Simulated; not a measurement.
# CH7GaSSi: one molecule under many settings, part 2 of 2

Gaussian basis; the settings change from run to run. The steps go on from the part before.

## Step 9: B97/cc-pVTZ

File in.yaml:

```yaml
crystal:
  periodic: [false, false, false]
  atoms:
    - {symbol: Si, position_ang: [-0.948215, 1.409929, -0.180070]}
    - {symbol: C, position_ang: [-0.395917, -0.310882, 0.268236]}
    - {symbol: S, position_ang: [0.897121, -0.264520, 1.577611]}
    - {symbol: Ga, position_ang: [1.028767, -1.132474, -0.848591]}
    - {symbol: H, position_ang: [-1.835286, 1.316518, -1.369591]}
    - {symbol: H, position_ang: [-1.690100, 2.079599, 0.924385]}
    - {symbol: H, position_ang: [0.242377, 2.236218, -0.513038]}
    - {symbol: H, position_ang: [-1.228938, -0.932793, 0.592334]}
    - {symbol: H, position_ang: [0.814109, -1.547305, 1.973586]}
    - {symbol: H, position_ang: [1.916289, -0.171173, -1.699309]}
    - {symbol: H, position_ang: [1.199793, -2.683117, -0.725573]}
basis:
  gaussian: {orbitals: cc-pVTZ}
hamiltonian: {xc: {name: B97}}
output: {forces: true}
```

On the command line:

```
dft run in.yaml --threads 4 --pin off --events-out ev --progress --plain --max-ram 10444MiB
```

The program printed, cut to the lines that bear on the results:

```text
Functional definition: B97
  name "B97"
  cite "Becke, J. Chem. Phys. 107, 8554 (1997) doi:10.1063/1.475007"
[...]
      + integral(e_c_pw_opposite_spin*poly(b97_u_opposite, cos0, cos1, cos2))
1544 factors; their error is unknown
[...]
mean field -72238.40167835 eV, -2654.7122967320 hartree, gradient 4.3e-5 eV, S^2 0.000000; 0 other end points of the search recorded, 0 dependent functions left out
[...]
reference -72238.40171043 eV, -2654.7122979112 hartree; 37, 37 occupied and 202, 202 virtual orbitals, 1544 factors
Total energy: -72238.40171043 eV, -2654.7122979112 hartree
Atom 0 at    -0.948215     1.409929    -0.180070 Å, force    -0.099017     0.217911    -0.060585 eV/Å
Atom 1 at    -0.395917    -0.310882     0.268236 Å, force    -0.348543    -0.129067    -0.214702 eV/Å
Atom 2 at     0.897121    -0.264520     1.577611 Å, force     0.340222     0.122220     0.486204 eV/Å
Atom 3 at     1.028767    -1.132474    -0.848591 Å, force     0.094345    -0.130801    -0.223103 eV/Å
Atom 4 at    -1.835286     1.316518    -1.369591 Å, force    -0.023759     0.010494    -0.026145 eV/Å
Atom 5 at    -1.690100     2.079599     0.924385 Å, force    -0.022363     0.026235     0.020173 eV/Å
Atom 6 at     0.242377     2.236218    -0.513038 Å, force     0.008888     0.029872    -0.009179 eV/Å
Atom 7 at    -1.228938    -0.932793     0.592334 Å, force    -0.001035    -0.009477     0.004554 eV/Å
Atom 8 at     0.814109    -1.547305     1.973586 Å, force     0.005713    -0.106213     0.061970 eV/Å
Atom 9 at     1.916289    -0.171173    -1.699309 Å, force     0.030637     0.013807    -0.031424 eV/Å
Atom 10 at     1.199793    -2.683117    -0.725573 Å, force     0.014914    -0.044981    -0.007761 eV/Å
Dipole moment:    -0.196317    -0.189799     0.143937 e Å
```

It took 4.7 s on 4 threads of Intel Xeon 6975P-C, shared host; peak memory 0.85 GiB.

Largest force 0.606 eV/Å, dipole 1.48 D.

## Step 10: wPBEh/def2-SVPD

Options: charge +1, multiplicity 2, a point charge of -1.00 e beside it, the search for lower states set to full.

Edit in.yaml of step 9 so:

```diff
@@ -15,4 +15,7 @@
 basis:
-  gaussian: {orbitals: cc-pVTZ}
-hamiltonian: {xc: {name: B97}}
+  gaussian: {orbitals: def2-SVPD, point_charges: [{charge: -1.00, position_ang: [6.871, -0.280, 0.738]}]}
+total_charge: 1
+magnetization: {spin_polarized: true, initial_magnetization: 1}
+hamiltonian: {xc: {name: wPBEh}}
+scf: {lower_state_search: full}
 output: {forces: true}
```

Same command.

The program printed, cut to the lines that bear on the results:

```text
Functional definition: wPBEh
  name "wPBEh"
  cite "Heyd, Scuseria & Ernzerhof, J. Chem. Phys. 118, 8207 (2003) doi:10.1063/1.1564060"
  cite "Krukau, Vydrov, Izmaylov & Scuseria, J. Chem. Phys. 125, 224106 (2006) doi:10.1063/1.2404663"
  cite "Heyd & Scuseria, J. Chem. Phys. 120, 7274 (2004) doi:10.1063/1.1668634"
  cite "Ernzerhof & Perdew, J. Chem. Phys. 109, 3313 (1998) doi:10.1063/1.476928"
  cite "Perdew, Burke & Ernzerhof, Phys. Rev. Lett. 77, 3865 (1996) doi:10.1103/PhysRevLett.77.3865"
  parent pbe
[...]
1596 factors; integrals over basis functions are off by at most 1.4e-3 eV
200 factors; integrals over basis functions are off by at most 7.3e-7 eV
[...]
mean field -72207.17106081 eV, -2653.5645927064 hartree, gradient 6.7e-5 eV, S^2 0.755763; 9 other end points of the search recorded, 0 dependent functions left out
[...]
Atom 1 at    -0.395917    -0.310882     0.268236 Å, force     0.082399     0.687257     3.280447 eV/Å
Atom 2 at     0.897121    -0.264520     1.577611 Å, force    -0.791003     0.362321    -0.968996 eV/Å
Atom 3 at     1.028767    -1.132474    -0.848591 Å, force     2.210354    -1.074971    -1.884166 eV/Å
Atom 4 at    -1.835286     1.316518    -1.369591 Å, force    -0.006120    -0.179049    -0.006999 eV/Å
Atom 5 at    -1.690100     2.079599     0.924385 Å, force    -0.019392    -0.339067     0.257715 eV/Å
Atom 6 at     0.242377     2.236218    -0.513038 Å, force     0.110158    -0.115938     0.057948 eV/Å
Atom 7 at    -1.228938    -0.932793     0.592334 Å, force    -0.069826    -0.782558    -0.196668 eV/Å
Atom 8 at     0.814109    -1.547305     1.973586 Å, force    -0.153871    -0.365070     0.336228 eV/Å
Atom 9 at     1.916289    -0.171173    -1.699309 Å, force    -0.418473     0.122410     0.099927 eV/Å
Atom 10 at     1.199793    -2.683117    -0.725573 Å, force    -0.431065     0.152964     0.110584 eV/Å
Dipole moment:    -0.023578    -0.186016     0.530336 e Å
```

Run time: 18 s. Hardware: 4 threads of Intel Xeon 6975P-C, shared host; peak memory 0.99 GiB.

Largest force 3.353 eV/Å, ⟨S²⟩ 0.756.

## Step 11: All runs side by side

```
                level  charge  multiplicity               geometry  functions  energy (eV)    time
   LC-wPBE/def2-TZVPD       0             1                relaxed        243   -72229.702   3.1 s
B2GP-PLYP/aug-cc-pVDZ       0             1                 shaken        176   -72209.145   8.5 s
   r2SCAN0/cc-pVTZ-DK       0             1                relaxed        239   -72802.901     6 s
       PBEsol/cc-pVDZ       0             1                relaxed        112   -72145.393  0.45 s
       wB97X/def2-SVP       0             1                relaxed        117   -72228.979     9 s
      CAM-B3LYP/6-31G       0             1   shaken, point charge         78   -72231.767   1.2 s
    SVWN5/aug-cc-pVDZ       0             1                 scaled        176   -72076.347   1.1 s
          B97/cc-pVTZ       0             1                relaxed        239   -72238.402   4.7 s
      wPBEh/def2-SVPD       1             2  relaxed, point charge        165   -72207.171    18 s
```

## Step 12: What came out

What follows sums up all 2 parts.

| quantity | value |
| --- | --- |
| runs | 9 |
| quickest | PBEsol/cc-pVDZ, 0.45 s |
| slowest | wPBEh/def2-SVPD, 18 s |
| spread of total energies, same state and geometry | 657.5 eV |
| dipole, same state and geometry | 1.45 to 1.64 D |

In words: Run time spans a factor of 39, from PBEsol/cc-pVDZ to wPBEh/def2-SVPD. The jobs differ in tasks and options as well as level. Total energies at one charge and spin differ by 658 eV between levels, so only differences within one level mean anything. Some of these runs are scalar-relativistic and others not, which shifts the totals of all-electron atoms past neon by several eV an atom and more; core potentials, where a basis has them, take the core out of the total altogether. At the PBE0-D4/def2-TZVP geometry and in the same state, the sound runs without point charges leave forces up to 0.82 eV/Å (PBEsol/cc-pVDZ), against 12.3 eV/Å where the atoms were moved. At that geometry and state the dipole changes by 13 % between the lowest and highest value.
